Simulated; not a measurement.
**AlAsH₃ (doublet): correlated methods under varied settings**

What do other methods and options give for AlAsH₃ (doublet) at this geometry, and how long do they take?

Program: an electronic-structure code, Gaussian basis. Level of theory: the settings change from run to run. These are calculated values, not measurements.

18 further runs of the same task are left out: 7 that didn't finish, 11 set aside as unsound or not needed. Runs told in other sessions of the task aren't counted.

## Step 1: The geometry

The geometry is a PBE0/def2-TZVP stationary point (not a proven minimum). No spin-orbit coupling is included. The filled d shell of As may be among the frozen orbitals whatever the setting's name suggests.

5 atoms, charge 0, spin multiplicity 2.

Atoms are counted from 1 here; the program's logs count them from 0.

Bond lengths: Al1–As2 2.457 Å, Al1–H3 1.608 Å, As2–H4 1.527 Å, As2–H5 1.521 Å. Angles: As2–Al1–H3 115.1°, Al1–As2–H4 88.1°, Al1–As2–H5 93.5°, H4–As2–H5 92.9°.

## Step 2: CASCI(7,4)/STO-3G

The input, in.yaml:

```yaml
crystal:
  periodic: [false, false, false]
  atoms:
    - {symbol: Al, position_ang: [0.030968, -0.131818, 1.790177]}
    - {symbol: As, position_ang: [-0.036900, 0.036215, -0.659781]}
    - {symbol: H, position_ang: [-0.046103, 1.270326, 2.572815]}
    - {symbol: H, position_ang: [1.257138, 0.843580, -0.588998]}
    - {symbol: H, position_ang: [0.702801, -1.277219, -0.862641]}
basis:
  gaussian: {orbitals: STO-3G}
magnetization: {spin_polarized: false, initial_magnetization: 1}
correlation: {active_space: {window: {electrons: 7, orbitals: 4}, fixed_orbitals: true}}
accuracy: high
```

Started as:

```bash
$ dft run in.yaml --threads 1 --pin off --events-out ev --progress --plain --max-ram 2393MiB
```

Log:

```text
Functional definition: HF
  name "HF"
  cite "Fock, Z. Phys. 61, 126 (1930) doi:10.1007/BF01340294"
  parent pbe
  exchange = exact_x
  correlation = 0
447 factors; integrals over basis functions are off by at most 1.2e-8 eV
mean field evaluation 1: about -66666.2121 eV, gradient 1.2e1 eV
mean field evaluation 2: about -66666.2381 eV, gradient 1.2e1 eV
mean field evaluation 4: about -66667.4316 eV, gradient 1.3e0 eV
mean field evaluation 8: about -66667.4713 eV, gradient 3.6e-5 eV
mean field -66667.47128840 eV, -2449.9843810138 hartree, gradient 7.7e-8 eV, S^2 0.750000; 0 other end points of the search recorded, 0 dependent functions left out
reference -66667.47128840 eV, -2449.9843810138 hartree; 25, 24 occupied and 5, 6 virtual orbitals, 447 factors
state -66667.47128840 eV, -2449.9843810138 hartree
Total energy: -66667.47128840 eV, -2449.9843810138 hartree
```

Wall time 0.27 s (1 thread of Arm Neoverse V1, shared host).

From the report: 4 determinants; active occupations 2.00, 2.00, 2.00, 1.00. With so small a space the active step adds no correlation: the energy is the mean field's.

## Step 3: CISDTQ/STO-3G

Edit in.yaml of step 2 so:

```diff
@@ -9,5 +9,4 @@
 basis:
-  gaussian: {orbitals: STO-3G}
+  gaussian: {orbitals: STO-3G, fitting: {mean_field: def2-universal-jkfit}}
 magnetization: {spin_polarized: false, initial_magnetization: 1}
-correlation: {active_space: {window: {electrons: 7, orbitals: 4}, fixed_orbitals: true}}
-accuracy: high
+correlation: {active_space: {ras: {orbitals: [5, 1, 5], electrons: 11, max_holes: 4, max_particles: 4}, fixed_orbitals: true}}
```

Same command.

Log:

```text
Functional definition: HF
  name "HF"
  cite "Fock, Z. Phys. 61, 126 (1930) doi:10.1007/BF01340294"
  parent pbe
  exchange = exact_x
  correlation = 0
448 factors; integrals over basis functions are off by at most 1.7e-2 eV
mean field evaluation 1: about -66666.2479 eV, gradient 1.2e1 eV
mean field evaluation 2: about -66667.2780 eV, gradient 2.9e0 eV
mean field evaluation 4: about -66667.4838 eV, gradient 1.4e-1 eV
mean field -66667.48397573 eV, -2449.9848472643 hartree, gradient 2.8e-6 eV, S^2 0.750000; 0 other end points of the search recorded, 0 dependent functions left out
reference -66667.48397573 eV, -2449.9848472643 hartree; 25, 24 occupied and 5, 6 virtual orbitals, 448 factors
state -66669.64137614 eV, -2450.0641302672 hartree
Total energy: -66669.64137614 eV, -2450.0641302672 hartree
```

Wall time 0.81 s (1 thread of Arm Neoverse V1, shared host).

From the report: 55,811 determinants.

## Step 4: CCSD on UHF/STO-3G

The input, in.yaml:

```yaml
crystal:
  periodic: [false, false, false]
  atoms:
    - {symbol: Al, position_ang: [0.030968, -0.131818, 1.790177]}
    - {symbol: As, position_ang: [-0.036900, 0.036215, -0.659781]}
    - {symbol: H, position_ang: [-0.046103, 1.270326, 2.572815]}
    - {symbol: H, position_ang: [1.257138, 0.843580, -0.588998]}
    - {symbol: H, position_ang: [0.702801, -1.277219, -0.862641]}
basis:
  gaussian: {orbitals: STO-3G}
magnetization: {spin_polarized: true, initial_magnetization: 1}
correlation: {method: ccsd, electrons: all, diis_vectors: 1}
scf: {lower_state_search: light}
output: {forces: true}
```

Launched as before.

Log, cut to the lines that bear on the results:

```text
Functional definition: HF
  name "HF"
  cite "Fock, Z. Phys. 61, 126 (1930) doi:10.1007/BF01340294"
  parent pbe
[...]
311 factors; integrals over basis functions are off by at most 5.1e-5 eV
[...]
mean field -66667.50723516 eV, -2449.9857020328 hartree, gradient 9.1e-6 eV, S^2 0.757754; 0 other end points of the search recorded, 0 dependent functions left out
reference -66667.50723516 eV, -2449.9857020328 hartree; 25, 24 occupied and 5, 6 virtual orbitals, 311 factors
second order -1.61296895 eV of doubles, -0.00000000 eV of singles
cycle   1  -2.03721636 eV  change   -4.2e-1 eV  update   6.3e-2
[...]
cycle  21  -2.31387866 eV  change   -4.9e-7 eV  update   2.5e-6
[...]
Total energy: -66669.82111383 eV, -2450.0707355052 hartree
Atom 0 at     0.030968    -0.131818     1.790177 Å, force    -0.164154     1.026979    -0.039690 eV/Å
Atom 1 at    -0.036900     0.036215    -0.659781 Å, force     1.014521    -0.108867     0.997927 eV/Å
Atom 2 at    -0.046103     1.270326     2.572815 Å, force     0.045718    -1.114056    -0.798693 eV/Å
Atom 3 at     1.257138     0.843580    -0.588998 Å, force    -0.612876    -0.475722    -0.229021 eV/Å
Atom 4 at     0.702801    -1.277219    -0.862641 Å, force    -0.283209     0.671666     0.069477 eV/Å
Dipole moment:     0.136857    -0.334593     0.492905 e Å
```

Run time: 4.5 s. Hardware: 1 thread of Arm Neoverse V1, shared host.

From the report: ⟨S²⟩ of the determinant 0.758 (pure doublet: 0.75); correlation -2.3139 eV; T1 0.006; largest double amplitude 0.05.

## Step 5: CCSD(T) on ROHF/cc-pVDZ

Edit in.yaml of step 4 so:

```diff
@@ -9,6 +9,6 @@
 basis:
-  gaussian: {orbitals: STO-3G}
-magnetization: {spin_polarized: true, initial_magnetization: 1}
-correlation: {method: ccsd, electrons: all, diis_vectors: 1}
-scf: {lower_state_search: light}
+  gaussian: {orbitals: cc-pVDZ}
+magnetization: {spin_polarized: false, initial_magnetization: 1}
+correlation: {method: ccsd_t, electrons: outside_noble_gas, diis_vectors: 2}
+scf: {omitted_lower_state_checks: [cluster_reference]}
 output: {forces: true}
```

Same command.

Log, cut to the lines that bear on the results:

```text
Functional definition: HF
  name "HF"
  cite "Fock, Z. Phys. 61, 126 (1930) doi:10.1007/BF01340294"
  parent pbe
[...]
639 factors; integrals over basis functions are off by at most 1.1e-3 eV
[...]
mean field -67424.43377097 eV, -2477.8022391606 hartree, gradient 1.3e-6 eV, S^2 0.750000; 0 other end points of the search recorded, 0 dependent functions left out
19 core orbitals not correlated: weight in the atoms' cores, before any rotation towards them, 1.000 or more for the frozen orbitals, at most 0.000 for the correlated occupied ones
reference -67424.43377097 eV, -2477.8022391606 hartree; 6, 5 occupied and 35, 36 virtual orbitals, 639 factors
second order -4.42025224 eV of doubles, -0.01946001 eV of singles
cycle   1  -5.12058656 eV  change   -6.8e-1 eV  update   7.2e-2
[...]
cycle  21  -5.41208167 eV  change   -5.9e-8 eV  update   9.7e-7
perturbative correction -0.15513704 eV, -0.0057011812 hartree
[...]
Total energy: -67430.00098969 eV, -2478.0068306747 hartree
Atom 0 at     0.030968    -0.131818     1.790177 Å, force    -0.011354    -0.025270     0.305031 eV/Å
Atom 1 at    -0.036900     0.036215    -0.659781 Å, force    -0.141648     0.033280    -0.285572 eV/Å
Atom 2 at    -0.046103     1.270326     2.572815 Å, force     0.000541     0.022979     0.037179 eV/Å
Atom 3 at     1.257138     0.843580    -0.588998 Å, force     0.106039     0.093922    -0.011626 eV/Å
Atom 4 at     0.702801    -1.277219    -0.862641 Å, force     0.046422    -0.124911    -0.045011 eV/Å
Dipole moment:     0.066478    -0.109298     0.068311 e Å
Checks for a lower state left out: cluster_reference
```

Wall time 6.5 s (1 thread of Arm Neoverse V1, shared host).

From the report: correlation -5.5672 eV; T1 0.022; largest double amplitude 0.04.

## Step 6: BCCD(T) on UHF/cc-pVDZ

The input, in.yaml:

```yaml
crystal:
  periodic: [false, false, false]
  atoms:
    - {symbol: Al, position_ang: [0.030968, -0.131818, 1.790177]}
    - {symbol: As, position_ang: [-0.036900, 0.036215, -0.659781]}
    - {symbol: H, position_ang: [-0.046103, 1.270326, 2.572815]}
    - {symbol: H, position_ang: [1.257138, 0.843580, -0.588998]}
    - {symbol: H, position_ang: [0.702801, -1.277219, -0.862641]}
basis:
  gaussian: {orbitals: cc-pVDZ, point_charges: [{charge: -1.00, position_ang: [5.780, -0.529, -0.179]}]}
magnetization: {spin_polarized: true, initial_magnetization: 1}
correlation: {method: bccd_t, electrons: outside_noble_gas}
output: {forces: true}
```

Launched as before.

Log, cut to the lines that bear on the results:

```text
Functional definition: HF
  name "HF"
  cite "Fock, Z. Phys. 61, 126 (1930) doi:10.1007/BF01340294"
  parent pbe
[...]
639 factors; integrals over basis functions are off by at most 1.1e-3 eV
[...]
mean field -67424.59412322 eV, -2477.8081319971 hartree, gradient 2.8e-6 eV, S^2 0.757167; 1 other end points of the search recorded, 0 dependent functions left out
determinant -67424.59412322 eV, -2477.8081319971 hartree, with singles and doubles -67429.96718132 eV, -2478.0055882402 hartree
determinant -67422.51245888 eV, -2477.7316322435 hartree, with singles and doubles -67428.03423827 eV, -2477.9345538933 hartree
19 core orbitals not correlated: weight in the atoms' cores, before any rotation towards them, 1.000 or more for the frozen orbitals, at most 0.000 for the correlated occupied ones
reference -67424.59412322 eV, -2477.8081319971 hartree; 6, 5 occupied and 35, 36 virtual orbitals, 639 factors
second order -4.40991579 eV of doubles, -0.00000000 eV of singles
cycle   1  -5.36782278 eV  change    5.2e-3 eV  update   4.6e-3
[...]
cycle  12  -5.36699538 eV  change   -2.8e-7 eV  update   1.1e-6
perturbative correction -0.16069209 eV, -0.0059053253 hartree
[...]
Total energy: -67430.12181069 eV, -2478.0112707648 hartree
Atom 0 at     0.030968    -0.131818     1.790177 Å, force     0.051124    -0.059254     0.189633 eV/Å
Atom 1 at    -0.036900     0.036215    -0.659781 Å, force    -0.059907     0.029342    -0.229512 eV/Å
Atom 2 at    -0.046103     1.270326     2.572815 Å, force    -0.005976     0.060335     0.074250 eV/Å
Atom 3 at     1.257138     0.843580    -0.588998 Å, force     0.053255     0.051303    -0.021497 eV/Å
Atom 4 at     0.702801    -1.277219    -0.862641 Å, force     0.017320    -0.088517    -0.033458 eV/Å
Dipole moment:     0.275839    -0.122789     0.017143 e Å
```

It took 9.5 s on 1 thread of Arm Neoverse V1, shared host.

From the report: ⟨S²⟩ of the determinant 0.757 (pure doublet: 0.75); correlation -5.5277 eV; largest double amplitude 0.04.

## Step 7: NEVPT2(3,4)/cc-pVDZ

The input, in.yaml:

```yaml
crystal:
  periodic: [false, false, false]
  atoms:
    - {symbol: Al, position_ang: [0.030968, -0.131818, 1.790177]}
    - {symbol: As, position_ang: [-0.036900, 0.036215, -0.659781]}
    - {symbol: H, position_ang: [-0.046103, 1.270326, 2.572815]}
    - {symbol: H, position_ang: [1.257138, 0.843580, -0.588998]}
    - {symbol: H, position_ang: [0.702801, -1.277219, -0.862641]}
basis:
  gaussian: {orbitals: cc-pVDZ}
magnetization: {spin_polarized: false, initial_magnetization: 1}
correlation: {method: sc_nevpt2, electrons: outside_noble_gas, active_space: {window: {electrons: 3, orbitals: 4}}}
scf: {lower_state_search: off}
```

Launched as before.

Log, cut to the lines that bear on the results:

```text
Functional definition: HF
  name "HF"
  cite "Fock, Z. Phys. 61, 126 (1930) doi:10.1007/BF01340294"
  parent pbe
[...]
639 factors; integrals over basis functions are off by at most 1.1e-3 eV
[...]
mean field -67424.43377097 eV, -2477.8022391606 hartree, gradient 1.3e-6 eV, S^2 0.750000; 0 other end points of the search recorded, 0 dependent functions left out
reference -67424.43377097 eV, -2477.8022391606 hartree; 25, 24 occupied and 35, 36 virtual orbitals, 639 factors
state -67424.79778440 eV, -2477.8156164072 hartree
state -67424.79778440 eV, -2477.8156164072 hartree; corrected -67428.94624507 eV, -2477.9680695249 hartree
Total energy: -67428.94624507 eV, -2477.9680695249 hartree
Checks for a lower state left out: stability, starts, cluster_reference, orbital_swaps, neighbouring_geometries, increment
```

It took 2.5 s on 1 thread of Arm Neoverse V1, shared host.

From the report: 24 determinants; active occupations 1.96, 1.00, 0.03, 0.01.

## Step 8: BCCD(T)/def2-SVP

The input, in.yaml:

```yaml
crystal:
  periodic: [false, false, false]
  atoms:
    - {symbol: Al, position_ang: [0.030968, -0.131818, 1.790177]}
    - {symbol: As, position_ang: [-0.036900, 0.036215, -0.659781]}
    - {symbol: H, position_ang: [-0.046103, 1.270326, 2.572815]}
    - {symbol: H, position_ang: [1.257138, 0.843580, -0.588998]}
    - {symbol: H, position_ang: [0.702801, -1.277219, -0.862641]}
basis:
  gaussian: {orbitals: def2-SVP}
magnetization: {spin_polarized: true, initial_magnetization: 1}
hamiltonian: {xc: {name: PBE}}
correlation: {method: bccd_t, electrons: outside_noble_gas}
```

Launched as before.

Log, cut to the lines that bear on the results:

```text
Functional definition: PBE
  name "PBE"
  cite "Perdew, Burke & Ernzerhof, Phys. Rev. Lett. 77, 3865 (1996) doi:10.1103/PhysRevLett.77.3865"
  parent pbe
[...]
629 factors; integrals over basis functions are off by at most 1.1e-3 eV
[...]
mean field -67463.24314923 eV, -2479.2284575056 hartree, gradient 2.1e-6 eV, S^2 0.751346; 1 other end points of the search recorded, 0 dependent functions left out
19 core orbitals not correlated: weight in the atoms' cores, before any rotation towards them, 0.999 or more for the frozen orbitals, at most 0.000 for the correlated occupied ones
reference -67414.79830975 eV, -2477.4481424919 hartree; 6, 5 occupied and 40, 41 virtual orbitals, 629 factors
second order -4.75165984 eV of doubles, -0.31673814 eV of singles
cycle   1  -5.59586074 eV  change   -5.3e-1 eV  update   6.2e-2
[...]
cycle  11  -5.81856059 eV  change   -6.7e-6 eV  update   1.3e-5
perturbative correction -0.16421452 eV, -0.0060347722 hartree
Total energy: -67420.78108486 eV, -2477.6680054220 hartree
```

Wall time 4.5 s (1 thread of Arm Neoverse V1, shared host).

From the report: ⟨S²⟩ of the determinant 0.751 (pure doublet: 0.75); correlation -5.9828 eV; largest double amplitude 0.03.

## Step 9: HF (ROHF)/cc-pVDZ

Edit in.yaml of step 8 so:

```diff
@@ -9,5 +9,5 @@
 basis:
-  gaussian: {orbitals: def2-SVP}
-magnetization: {spin_polarized: true, initial_magnetization: 1}
-hamiltonian: {xc: {name: PBE}}
-correlation: {method: bccd_t, electrons: outside_noble_gas}
+  gaussian: {orbitals: cc-pVDZ}
+magnetization: {spin_polarized: false, initial_magnetization: 1}
+hamiltonian: {xc: hf}
+output: {orbitals: {seedname: orbitals}}
```

The command is unchanged.

Log:

```text
Functional definition: HF
  name "HF"
  cite "Fock, Z. Phys. 61, 126 (1930) doi:10.1007/BF01340294"
  parent pbe
  exchange = exact_x
  correlation = 0
639 factors; integrals over basis functions are off by at most 1.1e-3 eV
mean field evaluation 1: about -67423.4779 eV, gradient 9.7e0 eV
mean field evaluation 2: about -67423.4802 eV, gradient 9.7e0 eV
mean field evaluation 4: about -67424.4095 eV, gradient 1.4e0 eV
mean field evaluation 8: about -67424.4338 eV, gradient 1.5e-4 eV
mean field -67424.43377097 eV, -2477.8022391606 hartree, gradient 1.1e-5 eV, S^2 0.750000; 0 other end points of the search recorded, 0 dependent functions left out
reference -67424.43377097 eV, -2477.8022391606 hartree; 25, 24 occupied and 35, 36 virtual orbitals, 639 factors
Total energy: -67424.43377097 eV, -2477.8022391606 hartree
```

It took 1 s on 1 thread of Arm Neoverse V1, shared host.

## Step 10: BCCD(T) on ROHF/cc-pVDZ

Edit in.yaml of step 9 so:

```diff
@@ -11,3 +11,2 @@
 magnetization: {spin_polarized: false, initial_magnetization: 1}
-hamiltonian: {xc: hf}
-output: {orbitals: {seedname: orbitals}}
+correlation: {method: bccd_t, electrons: outside_noble_gas, diis_vectors: 2}
```

Launched as before.

Log, cut to the lines that bear on the results:

```text
Functional definition: HF
  name "HF"
  cite "Fock, Z. Phys. 61, 126 (1930) doi:10.1007/BF01340294"
  parent pbe
[...]
639 factors; integrals over basis functions are off by at most 1.1e-3 eV
[...]
mean field -67424.43377097 eV, -2477.8022391606 hartree, gradient 1.3e-6 eV, S^2 0.750000; 1 other end points of the search recorded, 0 dependent functions left out
[...]
determinant -67424.43377097 eV, -2477.8022391606 hartree, with singles and doubles -67429.84535810 eV, -2478.0011113195 hartree
determinant -67422.28101624 eV, -2477.7231268834 hartree, with singles and doubles -67428.02562832 eV, -2477.9342374834 hartree
19 core orbitals not correlated: weight in the atoms' cores, before any rotation towards them, 1.000 or more for the frozen orbitals, at most 0.000 for the correlated occupied ones
reference -67424.43377097 eV, -2477.8022391606 hartree; 6, 5 occupied and 35, 36 virtual orbitals, 639 factors
second order -4.42025224 eV of doubles, -0.01946001 eV of singles
cycle   1  -5.40844695 eV  change    3.1e-3 eV  update   5.9e-3
[...]
cycle  11  -5.40709442 eV  change    2.5e-6 eV  update   1.2e-5
perturbative correction -0.16067900 eV, -0.0059048444 hartree
Total energy: -67430.00154439 eV, -2478.0068510598 hartree
```

Run time: 4.1 s. Hardware: 1 thread of Arm Neoverse V1, shared host.

From the report: correlation -5.5678 eV; largest double amplitude 0.05.

## Step 11: The runs in one table

Where basis and cores are those of an earlier UCCSDT(Q)/cc-pVDZ run (-67430.0393 eV), and the records show the same count of frozen orbitals and kind of state, the miss against it is given; a blank cell means that this couldn't be shown.

| level | correlated | functions | energy (eV) | from UCCSDT(Q) (meV) | time |
| --- | --- | --- | --- | --- | --- |
| CASCI(7,4)/STO-3G |  | 30 | -66667.4713 |  | 0.27 s |
| CISDTQ/STO-3G | outside noble gas | 30 | -66669.6414 |  | 0.81 s |
| CCSD on UHF/STO-3G | all | 30 | -66669.8211 |  | 4.5 s |
| CCSD(T) on ROHF/cc-pVDZ | outside noble gas | 60 | -67430.0010 | 38.4 | 6.5 s |
| BCCD(T) on UHF/cc-pVDZ (beside a point charge) | outside noble gas | 60 | -67430.1218 |  | 9.5 s |
| NEVPT2(3,4)/cc-pVDZ | outside noble gas | 60 | -67428.9462 | 1093.1 | 2.5 s |
| BCCD(T)/def2-SVP (on PBE orbitals) | outside noble gas | 65 | -67420.7811 |  | 4.5 s |
| HF (ROHF)/cc-pVDZ |  | 60 | -67424.4338 | 5605.6 | 1 s |
| BCCD(T) on ROHF/cc-pVDZ | outside noble gas | 60 | -67430.0015 | 37.8 | 4.1 s |

## Step 12: Results

| quantity | value |
| --- | --- |
| runs | 9 |
| quickest | CASCI(7,4)/STO-3G, 0.27 s |
| slowest | BCCD(T) on UHF/cc-pVDZ (beside a point charge), 9.5 s |

**Reading.** Total energies in different bases, with other cores or another treatment of relativity can't be set against each other. «valence» and «outside noble gas» are the program's key words; the logs give how many orbitals each freezes, and for Ga to Kr the 3d shell needn't follow the word's plain sense. BCCD(T) on UHF/cc-pVDZ (beside a point charge) took 35 times as long as CASCI(7,4)/STO-3G; the jobs differ in more than the method. Among the correlated runs with a miss given, it spans +38 to +1093 meV. Hartree-Fock, CASSCF and CASCI lack dynamic correlation by design.
